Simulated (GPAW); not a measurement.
# NbTe: equation of state with r2SCAN

NbTe:

```
CELL_PARAMETERS angstrom
3.70297 0.00000 0.00000
-1.85149 3.20687 0.00000
0.00000 0.00000 3.69421
ATOMIC_POSITIONS crystal
Te 0.66667 0.33333 0.00000
Nb 0.00000 0.00000 0.50000
```

The cell comes from a database or a generator and needn't be the stable form of this composition.

| Item | Value |
| --- | --- |
| Program | GPAW 26.7.0 |
| Task | equation of state |
| Functional | r2SCAN |
| Potentials or basis | GPAW PAW data sets (gpaw-data 1.2.1) |
| Cutoff | 600 eV |
| Basis | pw |
| k mesh | 7 × 7 × 6 |
| Occupations | fermi-dirac, width 0.05 eV |
| Spin | no spin polarisation |

```json
{
 "Equilibrium volume": "21.58 Å³/atom (rough: see the caveat)",
 "Bulk modulus at fixed shape and positions": "128 GPa (rough)"
}
```

Energy against volume, from the lowest point:
| volume (Å³/atom) | energy (meV/atom) |
| --- | --- |
| 20.618 | 18.52 |
| 21.057 | 5.18 |
| 21.496 | 0.00 |
| 21.934 | 2.15 |
| 22.373 | 10.64 |
| 22.812 | 25.15 |
| 23.250 | 44.84 |

It took 8 min on 1 thread of Arm Neoverse V1, on a shared host, peak memory 1.1 GiB.

Caveat: the cell was scaled at fixed shape and fractional positions, which overstates the stiffness of a crystal with free parameters, most of all of layers and chains; the PAW data sets were made with another functional, which shifts forces and pressure a little. The run has no spin-orbit coupling, so splittings on Te are missing.
